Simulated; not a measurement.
# C₂H₈FInSe: a spread of methods and bases

Aim: run C₂H₈FInSe under a spread of inputs, and see what each costs and gives.

Method: the settings change from run to run; program: unnamed code, Gaussian basis.

## Step 1: The geometry

An earlier PBE0-D4 in a triple-zeta def2 set relaxation fixed the geometry. In takes a core potential in def2 sets; no spin-orbit term is included.

SMILES `[CH3][In-]([CH3])([F])[SeH2+]`, 13 atoms, charge 0, spin multiplicity 1.

Atoms are counted from 1 here; the program's logs count them from 0.

Bond lengths: C1–In2 2.136 Å, C1–H6 1.090 Å, C1–H7 1.091 Å, C1–H8 1.091 Å, In2–C3 2.138 Å, In2–F4 2.030 Å, In2–Se5 2.994 Å, C3–H9 1.091 Å, C3–H10 1.091 Å, C3–H11 1.090 Å, Se5–H12 1.468 Å, Se5–H13 1.487 Å. Angles: In2–C1–H6 108.6°, In2–C1–H7 110.4°, In2–C1–H8 110.8°, H6–C1–H7 108.9°, H6–C1–H8 109.5°, H7–C1–H8 108.6°, C1–In2–C3 142.3°, C1–In2–F4 107.6°, C1–In2–Se5 100.9°, C3–In2–F4 107.6°, C3–In2–Se5 100.9°, F4–In2–Se5 75.0°, In2–C3–H9 110.7°, In2–C3–H10 110.8°, In2–C3–H11 108.5°, H9–C3–H10 108.5°, H9–C3–H11 108.9°, H10–C3–H11 109.5° and more.

## Step 2: r2SCANh/def2-SVP

This run has unrestricted orbitals, high accuracy, the search for lower states set to full.

in.yaml reads:

```yaml
crystal:
  periodic: [false, false, false]
  atoms:
    - {symbol: C, position_ang: [-2.073334, -0.784154, 0.697174]}
    - {symbol: In, position_ang: [-0.334028, -0.029874, -0.287365]}
    - {symbol: C, position_ang: [1.255994, -0.610387, -1.592846]}
    - {symbol: F, position_ang: [-0.529231, 1.986181, -0.418477]}
    - {symbol: Se, position_ang: [1.211194, 1.048940, 2.038648]}
    - {symbol: H, position_ang: [-2.547365, 0.033274, 1.240552]}
    - {symbol: H, position_ang: [-2.781335, -1.181223, -0.031763]}
    - {symbol: H, position_ang: [-1.809512, -1.579658, 1.394872]}
    - {symbol: H, position_ang: [0.860165, -1.041248, -2.513662]}
    - {symbol: H, position_ang: [1.899621, -1.349342, -1.113877]}
    - {symbol: H, position_ang: [1.840801, 0.275677, -1.840730]}
    - {symbol: H, position_ang: [2.452032, 1.108038, 1.256220]}
    - {symbol: H, position_ang: [0.575498, 2.088878, 1.186054]}
basis:
  gaussian: {orbitals: def2-SVP}
magnetization: {spin_polarized: true, initial_magnetization: 0}
hamiltonian: {xc: {name: r2SCANh}}
accuracy: high
scf: {lower_state_search: full}
output: {forces: true}
```

Run with:

```
$ dft run in.yaml --threads 4 --pin off --events-out ev --progress --plain --max-ram 11315MiB
```

Standard output:

```text
Functional definition: r2SCANh
  name "r2SCANh"
  cite "Bursch, Neugebauer, Ehlert & Grimme, J. Chem. Phys. 156, 134105 (2022) doi:10.1063/5.0086040"
  cite "Furness, Kaplan, Ning, Perdew & Sun, J. Phys. Chem. Lett. 11, 8208 (2020) doi:10.1021/acs.jpclett.0c02405"
  cite "Furness, Kaplan, Ning, Perdew & Sun, J. Phys. Chem. Lett. 11, 9248 (2020) doi:10.1021/acs.jpclett.0c03077"
  parent r2scan
  parameter a = 0.1
  parameter k0 = 0.174
  parameter k1 = 0.065
  parameter a1 = 4.9479
  exchange = (1 - a)*r2scan_x(k0 = k0, k1 = k1, a1 = a1) + a*exact_x
  correlation = r2scan_c
3271 factors; integrals over basis functions are off by at most 8.5e-8 eV
mean field evaluation 1: about -75419.8864 eV, gradient 5.2e1 eV
mean field evaluation 2: about -75419.9813 eV, gradient 5.2e1 eV
mean field evaluation 4: about -75431.2812 eV, gradient 1.8e1 eV
mean field evaluation 8: about -75432.5464 eV, gradient 5.9e-1 eV
mean field evaluation 16: about -75432.5484 eV, gradient 1.5e-4 eV
mean field -75432.54838814 eV, -2772.0950232466 hartree, gradient 6.6e-8 eV, S^2 0.000000; 0 other end points of the search recorded, 0 dependent functions left out
the calculation of the forces begins
reference -75432.54839264 eV, -2772.0950234118 hartree; 42, 42 occupied and 98, 98 virtual orbitals, 3271 factors
Total energy: -75432.54839264 eV, -2772.0950234118 hartree
Atom 0 at    -2.073334    -0.784154     0.697174 Å, force     0.108339     0.017710    -0.057163 eV/Å
Atom 1 at    -0.334028    -0.029874    -0.287365 Å, force    -0.018685     0.073440     0.001896 eV/Å
Atom 2 at     1.255994    -0.610387    -1.592846 Å, force    -0.087812     0.015130     0.091197 eV/Å
Atom 3 at    -0.529231     1.986181    -0.418477 Å, force     0.044293     0.064617     0.046786 eV/Å
Atom 4 at     1.211194     1.048940     2.038648 Å, force     0.048823     0.017905     0.038402 eV/Å
Atom 5 at    -2.547365     0.033274     1.240552 Å, force    -0.115878     0.192010     0.136569 eV/Å
Atom 6 at    -2.781335    -1.181223    -0.031763 Å, force    -0.166333    -0.087497    -0.169896 eV/Å
Atom 7 at    -1.809512    -1.579658     1.394872 Å, force     0.058488    -0.182886     0.168993 eV/Å
Atom 8 at     0.860165    -1.041248    -2.513662 Å, force    -0.092047    -0.094107    -0.215033 eV/Å
Atom 9 at     1.899621    -1.349342    -1.113877 Å, force     0.157313    -0.172864     0.107484 eV/Å
Atom 10 at     1.840801     0.275677    -1.840730 Å, force     0.148077     0.208268    -0.067352 eV/Å
Atom 11 at     2.452032     1.108038     1.256220 Å, force    -0.006172    -0.006557     0.003504 eV/Å
Atom 12 at     0.575498     2.088878     1.186054 Å, force    -0.078405    -0.045168    -0.085388 eV/Å
Dipole moment:     0.306423    -0.462177     0.151112 e Å
```

Run time: 28 s. Hardware: 4 threads of Arm Neoverse V1, shared host; peak memory 1.5 GiB.

Largest force 0.264 eV/Å, dipole 2.76 D, ⟨S²⟩ 0.000.

## Step 3: BHLYP/def2-mTZVPP

Options: charge -1, multiplicity 2, restricted open-shell orbitals, D4 dispersion, high accuracy.

in.yaml: that of step 2 with these lines changed.

```diff
@@ -17,7 +17,6 @@
 basis:
-  gaussian: {orbitals: def2-SVP}
-magnetization: {spin_polarized: true, initial_magnetization: 0}
-hamiltonian: {xc: {name: r2SCANh}}
+  gaussian: {orbitals: def2-mTZVPP}
+total_charge: -1
+magnetization: {spin_polarized: false, initial_magnetization: 1}
+hamiltonian: {xc: {name: BHLYP}, dispersion: d4}
 accuracy: high
-scf: {lower_state_search: full}
-output: {forces: true}
```

Same command.

Standard output:

```text
Functional definition: BHLYP
  name "BHLYP"
  cite "Becke, J. Chem. Phys. 98, 1372 (1993) doi:10.1063/1.464304"
  cite "Becke, Phys. Rev. A 38, 3098 (1988) doi:10.1103/PhysRevA.38.3098"
  cite "Lee, Yang & Parr, Phys. Rev. B 37, 785 (1988) doi:10.1103/PhysRevB.37.785"
  parameter a = 0.5
  exchange = (1 - a)*b88_x + a*exact_x
  correlation = lyp_c
3792 factors; integrals over basis functions are off by at most 3.2e-8 eV
mean field evaluation 1: about -75435.0029 eV, gradient 4.9e1 eV
mean field evaluation 2: about -75435.0620 eV, gradient 4.9e1 eV
mean field evaluation 4: about -75440.7059 eV, gradient 1.1e1 eV
mean field evaluation 8: about -75441.3713 eV, gradient 1.5e0 eV
mean field evaluation 16: about -75441.4172 eV, gradient 1.1e-1 eV
mean field evaluation 32: about -75441.4175 eV, gradient 6.4e-5 eV
mean field evaluation 64: about -75440.9203 eV, gradient 4.9e0 eV
mean field -75441.41754730 eV, -2772.4209588338 hartree, gradient 9.1e-8 eV, S^2 0.750000; 8 other end points of the search recorded, 0 dependent functions left out
reference -75441.41757971 eV, -2772.4209600248 hartree; 43, 42 occupied and 131, 132 virtual orbitals, 3792 factors
Total energy: -75441.84043813 eV, -2772.4364997852 hartree
```

Run time: 45 s. Hardware: 4 threads of Arm Neoverse V1, shared host; peak memory 1.4 GiB.

## Step 4: PBEsol/def2-SVP

Set apart from the defaults: charge -1, multiplicity 2.

in.yaml: that of step 3 with these lines changed.

```diff
@@ -17,6 +17,5 @@
 basis:
-  gaussian: {orbitals: def2-mTZVPP}
+  gaussian: {orbitals: def2-SVP}
 total_charge: -1
-magnetization: {spin_polarized: false, initial_magnetization: 1}
-hamiltonian: {xc: {name: BHLYP}, dispersion: d4}
-accuracy: high
+magnetization: {spin_polarized: true, initial_magnetization: 1}
+hamiltonian: {xc: {name: PBEsol}}
```

The command is unchanged.

Standard output:

```text
Functional definition: PBEsol
  name "PBEsol"
  cite "Perdew et al., Phys. Rev. Lett. 100, 136406 (2008) doi:10.1103/PhysRevLett.100.136406"
  cite "Perdew, Burke & Ernzerhof, Phys. Rev. Lett. 77, 3865 (1996) doi:10.1103/PhysRevLett.77.3865"
  parent pbesol
  exchange = pbesol_x
  correlation = pbesol_c
1590 factors; their error is unknown
mean field evaluation 1: about -75335.7947 eV, gradient 5.0e1 eV
mean field evaluation 2: about -75255.4284 eV, gradient 9.7e1 eV
mean field evaluation 4: about -75348.1494 eV, gradient 1.2e1 eV
mean field evaluation 8: about -75348.9793 eV, gradient 4.5e0 eV
mean field evaluation 16: about -75349.3228 eV, gradient 6.3e-2 eV
mean field evaluation 32: about -75349.1965 eV, gradient 4.3e-5 eV
mean field evaluation 64: about -75348.6725 eV, gradient 1.6e0 eV
mean field -75349.19651405 eV, -2769.0318983716 hartree, gradient 1.2e-5 eV, S^2 0.751508; 8 other end points of the search recorded, 0 dependent functions left out
reference -75349.19656996 eV, -2769.0319004260 hartree; 43, 42 occupied and 97, 98 virtual orbitals, 1590 factors
Total energy: -75349.19656996 eV, -2769.0319004260 hartree
```

It took 9 s on 4 threads of Arm Neoverse V1, shared host; peak memory 0.41 GiB.

⟨S²⟩ 0.752.

## Step 5: BLYP/x2c-TZVPPall

Set apart from the defaults: D3(BJ) dispersion, high accuracy, the search for lower states set to light.

in.yaml: that of step 4 with these lines changed.

```diff
@@ -17,5 +17,5 @@
 basis:
-  gaussian: {orbitals: def2-SVP}
-total_charge: -1
-magnetization: {spin_polarized: true, initial_magnetization: 1}
-hamiltonian: {xc: {name: PBEsol}}
+  gaussian: {orbitals: x2c-TZVPPall}
+hamiltonian: {xc: {name: BLYP}, dispersion: d3bj}
+accuracy: high
+scf: {lower_state_search: light}
```

The command is unchanged.

Standard output:

```text
Functional definition: BLYP
  name "BLYP"
  cite "Becke, Phys. Rev. A 38, 3098 (1988) doi:10.1103/PhysRevA.38.3098"
  cite "Lee, Yang & Parr, Phys. Rev. B 37, 785 (1988) doi:10.1103/PhysRevB.37.785"
  parameter beta = 0.0042
  parameter a = 0.04918
  parameter b = 0.132
  parameter c = 0.2533
  parameter d = 0.349
  exchange = b88_x(beta = beta)
  correlation = lyp_c(a = a, b = b, c = c, d = d)
5617 factors; integrals over basis functions are off by at most 1.5e-7 eV
mean field evaluation 1: about -231061.2510 eV, gradient 1.1e2 eV
mean field evaluation 2: about -230932.9684 eV, gradient 2.4e2 eV
mean field evaluation 4: about -231085.3587 eV, gradient 1.8e1 eV
mean field evaluation 8: about -231085.9124 eV, gradient 6.0e-1 eV
mean field evaluation 16: about -231085.9127 eV, gradient 5.7e-4 eV
mean field -231085.91274095 eV, -8492.2506575724 hartree, gradient 3.3e-8 eV, S^2 0.000000; 0 other end points of the search recorded, 0 dependent functions left out
reference -231085.91281031 eV, -8492.2506601212 hartree; 56, 56 occupied and 257, 257 virtual orbitals, 5617 factors
Total energy: -231086.52713088 eV, -8492.2732359859 hartree
Relativity: scalar
```

Run time: 26 s. Hardware: 4 threads of Arm Neoverse V1, shared host; peak memory 2.8 GiB.

## Step 6: wB97/STO-3G

This run has the search for lower states set to light.

in.yaml: that of step 5 with these lines changed.

```diff
@@ -17,5 +17,5 @@
 basis:
-  gaussian: {orbitals: x2c-TZVPPall}
-hamiltonian: {xc: {name: BLYP}, dispersion: d3bj}
-accuracy: high
+  gaussian: {orbitals: STO-3G}
+hamiltonian: {xc: {name: wB97}}
 scf: {lower_state_search: light}
+output: {forces: true}
```

Launched as before.

Standard output:

```text
Functional definition: wB97
  name "wB97"
  cite "Chai & Head-Gordon, J. Chem. Phys. 128, 084106 (2008) doi:10.1063/1.2834918"
  cite "Becke, J. Chem. Phys. 107, 8554 (1997) doi:10.1063/1.475007"
  parameter omega = 0.4/bohr
  parameter cx1 = 1.13116
  parameter cx2 = -2.74915
  parameter cx3 = 12.0900
  parameter cx4 = -5.71642
  parameter css1 = -2.55352
  parameter css2 = 11.8926
  parameter css3 = -26.9452
  parameter css4 = 17.0927
  parameter cos1 = 3.99051
  parameter cos2 = -17.0066
  parameter cos3 = 1.07292
  parameter cos4 = 8.88211
  # The coefficients of nought are those of the uniform gas.
  exchange = spin_sum(e_x_unif_sr(omega)*poly(b97_u_x, 1, cx1, cx2, cx3, cx4)) + exact_x_lr(omega)
  correlation = spin_sum(e_c_pw_same_spin*poly(b97_u_same, 1, css1, css2, css3, css4))
      + integral(e_c_pw_opposite_spin*poly(b97_u_opposite, 1, cos1, cos2, cos3, cos4))
877 factors; integrals over basis functions are off by at most 3.6e-5 eV
271 factors; integrals over basis functions are off by at most 3.3e-6 eV
mean field evaluation 1: about -224184.4011 eV, gradient 2.0e1 eV
mean field evaluation 2: about -224185.9306 eV, gradient 1.8e1 eV
mean field evaluation 4: about -224187.0637 eV, gradient 5.3e-1 eV
mean field evaluation 8: about -224186.9029 eV, gradient 4.7e-2 eV
mean field -224186.90296434 eV, -8238.7167245987 hartree, gradient 6.1e-5 eV, S^2 0.000000; 0 other end points of the search recorded, 0 dependent functions left out
the calculation of the forces begins
reference -224186.90295683 eV, -8238.7167243229 hartree; 56, 56 occupied and 12, 12 virtual orbitals, 877 factors
Total energy: -224186.90295683 eV, -8238.7167243229 hartree
Atom 0 at    -2.073334    -0.784154     0.697174 Å, force     2.121130     0.691659    -1.140004 eV/Å
Atom 1 at    -0.334028    -0.029874    -0.287365 Å, force    -0.339461     1.090274    -0.216858 eV/Å
Atom 2 at     1.255994    -0.610387    -1.592846 Å, force    -1.820531     0.523513     1.664208 eV/Å
Atom 3 at    -0.529231     1.986181    -0.418477 Å, force     0.671837    -1.776527     0.765162 eV/Å
Atom 4 at     1.211194     1.048940     2.038648 Å, force     0.064793    -0.223444    -0.722778 eV/Å
Atom 5 at    -2.547365     0.033274     1.240552 Å, force    -0.266785    -0.093390     0.183090 eV/Å
Atom 6 at    -2.781335    -1.181223    -0.031763 Å, force    -0.211040    -0.079182     0.108510 eV/Å
Atom 7 at    -1.809512    -1.579658     1.394872 Å, force    -0.271670    -0.085012     0.169476 eV/Å
Atom 8 at     0.860165    -1.041248    -2.513662 Å, force     0.164177    -0.044828    -0.142958 eV/Å
Atom 9 at     1.899621    -1.349342    -1.113877 Å, force     0.266799    -0.055657    -0.203739 eV/Å
Atom 10 at     1.840801     0.275677    -1.840730 Å, force     0.289516    -0.076010    -0.207939 eV/Å
Atom 11 at     2.452032     1.108038     1.256220 Å, force    -0.284958     0.016382     0.232926 eV/Å
Atom 12 at     0.575498     2.088878     1.186054 Å, force    -0.383808     0.112221    -0.489096 eV/Å
Dipole moment:     0.359597     0.021489     0.094702 e Å
```

It took 3.2 s on 4 threads of Arm Neoverse V1, shared host.

Largest force 2.522 eV/Å, dipole 1.79 D.

## Step 7: wB97/STO-3G

Options: coordinates scaled by 1.05, the search for lower states set to off.

in.yaml reads:

```yaml
crystal:
  periodic: [false, false, false]
  atoms:
    - {symbol: C, position_ang: [-2.177000, -0.823362, 0.732033]}
    - {symbol: In, position_ang: [-0.350729, -0.031368, -0.301733]}
    - {symbol: C, position_ang: [1.318794, -0.640907, -1.672489]}
    - {symbol: F, position_ang: [-0.555693, 2.085490, -0.439400]}
    - {symbol: Se, position_ang: [1.271754, 1.101387, 2.140580]}
    - {symbol: H, position_ang: [-2.674734, 0.034938, 1.302580]}
    - {symbol: H, position_ang: [-2.920402, -1.240284, -0.033351]}
    - {symbol: H, position_ang: [-1.899988, -1.658641, 1.464616]}
    - {symbol: H, position_ang: [0.903174, -1.093310, -2.639346]}
    - {symbol: H, position_ang: [1.994602, -1.416809, -1.169571]}
    - {symbol: H, position_ang: [1.932841, 0.289461, -1.932767]}
    - {symbol: H, position_ang: [2.574634, 1.163440, 1.319031]}
    - {symbol: H, position_ang: [0.604273, 2.193322, 1.245357]}
basis:
  gaussian: {orbitals: STO-3G}
hamiltonian: {xc: {name: wB97}}
scf: {lower_state_search: off}
```

The command is unchanged.

Standard output:

```text
Functional definition: wB97
  name "wB97"
  cite "Chai & Head-Gordon, J. Chem. Phys. 128, 084106 (2008) doi:10.1063/1.2834918"
  cite "Becke, J. Chem. Phys. 107, 8554 (1997) doi:10.1063/1.475007"
  parameter omega = 0.4/bohr
  parameter cx1 = 1.13116
  parameter cx2 = -2.74915
  parameter cx3 = 12.0900
  parameter cx4 = -5.71642
  parameter css1 = -2.55352
  parameter css2 = 11.8926
  parameter css3 = -26.9452
  parameter css4 = 17.0927
  parameter cos1 = 3.99051
  parameter cos2 = -17.0066
  parameter cos3 = 1.07292
  parameter cos4 = 8.88211
  # The coefficients of nought are those of the uniform gas.
  exchange = spin_sum(e_x_unif_sr(omega)*poly(b97_u_x, 1, cx1, cx2, cx3, cx4)) + exact_x_lr(omega)
  correlation = spin_sum(e_c_pw_same_spin*poly(b97_u_same, 1, css1, css2, css3, css4))
      + integral(e_c_pw_opposite_spin*poly(b97_u_opposite, 1, cos1, cos2, cos3, cos4))
these checks for a lower state are left out or cut short: stability, starts, cluster_reference, orbital_swaps, neighbouring_geometries, increment
866 factors; integrals over basis functions are off by at most 8.2e-5 eV
271 factors; integrals over basis functions are off by at most 3.9e-6 eV
mean field evaluation 1: about -224182.6739 eV, gradient 2.1e1 eV
mean field evaluation 2: about -224183.6834 eV, gradient 2.4e1 eV
mean field evaluation 4: about -224185.7759 eV, gradient 5.9e-1 eV
mean field evaluation 8: about -224185.5757 eV, gradient 5.5e-2 eV
mean field evaluation 16: about -224185.5757 eV, gradient 2.8e-5 eV
mean field -224185.57569878 eV, -8238.6679484890 hartree, gradient 6.5e-6 eV, S^2 0.000000; 0 other end points of the search recorded, 0 dependent functions left out
reference -224185.57569092 eV, -8238.6679482002 hartree; 56, 56 occupied and 12, 12 virtual orbitals, 866 factors
Total energy: -224185.57569092 eV, -8238.6679482002 hartree
Checks for a lower state left out: stability, starts, cluster_reference, orbital_swaps, neighbouring_geometries, increment
```

Run time: 1.6 s. Hardware: 4 threads of Arm Neoverse V1, shared host.

## Step 8: PBE0-DH/x2c-TZVPPall

Options: atoms shaken by 0.08 Å.

in.yaml reads:

```yaml
crystal:
  periodic: [false, false, false]
  atoms:
    - {symbol: C, position_ang: [-2.145072, -0.637050, 0.640032]}
    - {symbol: In, position_ang: [-0.279268, -0.010544, -0.360593]}
    - {symbol: C, position_ang: [1.274477, -0.522574, -1.620582]}
    - {symbol: F, position_ang: [-0.574532, 2.006136, -0.242202]}
    - {symbol: Se, position_ang: [1.148075, 1.133135, 1.905370]}
    - {symbol: H, position_ang: [-2.484057, -0.060366, 1.182791]}
    - {symbol: H, position_ang: [-2.803142, -1.079570, -0.010123]}
    - {symbol: H, position_ang: [-1.898432, -1.616848, 1.500215]}
    - {symbol: H, position_ang: [0.964572, -0.926704, -2.447698]}
    - {symbol: H, position_ang: [1.884688, -1.333554, -1.138322]}
    - {symbol: H, position_ang: [1.780257, 0.328322, -1.871727]}
    - {symbol: H, position_ang: [2.490651, 1.110897, 1.095507]}
    - {symbol: H, position_ang: [0.623314, 1.985854, 1.088287]}
basis:
  gaussian: {orbitals: x2c-TZVPPall}
hamiltonian: {xc: {name: PBE0-DH}}
output: {forces: true}
```

The command is unchanged.

Standard output:

```text
Functional definition: PBE0-DH
  name "PBE0-DH"
  cite "Brémond & Adamo, J. Chem. Phys. 135, 024106 (2011) doi:10.1063/1.3604569"
  cite "Perdew, Burke & Ernzerhof, Phys. Rev. Lett. 77, 3865 (1996) doi:10.1103/PhysRevLett.77.3865"
  parameter a = 1/2
  parameter c = 1/8
  exchange = (1 - a)*pbe_x + a*exact_x
  correlation = (1 - c)*pbe_c + c*(mp2_os + mp2_ss)
2078 factors; integrals over basis functions are off by at most 1.0e-3 eV
mean field evaluation 1: about -231030.2678 eV, gradient 7.2e1 eV
mean field evaluation 2: about -231030.3548 eV, gradient 7.2e1 eV
mean field evaluation 4: about -231040.9095 eV, gradient 1.2e1 eV
mean field evaluation 8: about -231041.1282 eV, gradient 7.7e-1 eV
mean field evaluation 16: about -231041.1291 eV, gradient 2.8e-4 eV
mean field -231041.12914257 eV, -8490.6048906873 hartree, gradient 2.9e-6 eV, S^2 0.000000; 0 other end points of the search recorded, 0 dependent functions left out
30 core orbitals not correlated: weight in the atoms' cores, before any rotation towards them, 1.000 or more for the frozen orbitals, at most 0.000 for the correlated occupied ones
reference -231041.12916683 eV, -8490.6048915789 hartree; 26, 26 occupied and 257, 257 virtual orbitals, 2078 factors
second order -40.69860580 eV of doubles, -0.00000000 eV of singles
the calculation of the forces begins
Total energy: -231046.21649255 eV, -8490.7918473510 hartree
Relativity: scalar
Atom 0 at    -2.145072    -0.637050     0.640032 Å, force     9.054941   -12.811765    -5.395172 eV/Å
Atom 1 at    -0.279268    -0.010544    -0.360593 Å, force    -1.859534     0.249519     1.300181 eV/Å
Atom 2 at     1.274477    -0.522574    -1.620582 Å, force     1.243518    -1.232711     4.769990 eV/Å
Atom 3 at    -0.574532     2.006136    -0.242202 Å, force    -0.096112    -0.062901    -0.542398 eV/Å
Atom 4 at     1.148075     1.133135     1.905370 Å, force     4.372461    -4.152918     2.966768 eV/Å
Atom 5 at    -2.484057    -0.060366     1.182791 Å, force    -6.084715    10.884401     9.137191 eV/Å
Atom 6 at    -2.803142    -1.079570    -0.010123 Å, force    -1.648552    -0.808383    -1.567868 eV/Å
Atom 7 at    -1.898432    -1.616848     1.500215 Å, force    -0.411370     2.772609    -2.800120 eV/Å
Atom 8 at     0.964572    -0.926704    -2.447698 Å, force    -2.077676    -2.274992    -4.763506 eV/Å
Atom 9 at     1.884688    -1.333554    -1.138322 Å, force    -0.250304     1.210928    -0.305387 eV/Å
Atom 10 at     1.780257     0.328322    -1.871727 Å, force     1.740623     2.076241    -0.286648 eV/Å
Atom 11 at     2.490651     1.110897     1.095507 Å, force    -1.626812     0.039458     1.071171 eV/Å
Atom 12 at     0.623314     1.985854     1.088287 Å, force    -2.356467     4.110513    -3.584201 eV/Å
Dipole moment:     0.407452    -0.517811    -0.033954 e Å
```

Run time: 43 s. Hardware: 4 threads of Arm Neoverse V1, shared host; peak memory 1.4 GiB.

Largest force 16.590 eV/Å, dipole 3.17 D.

(Continued in part 2 of 2.)
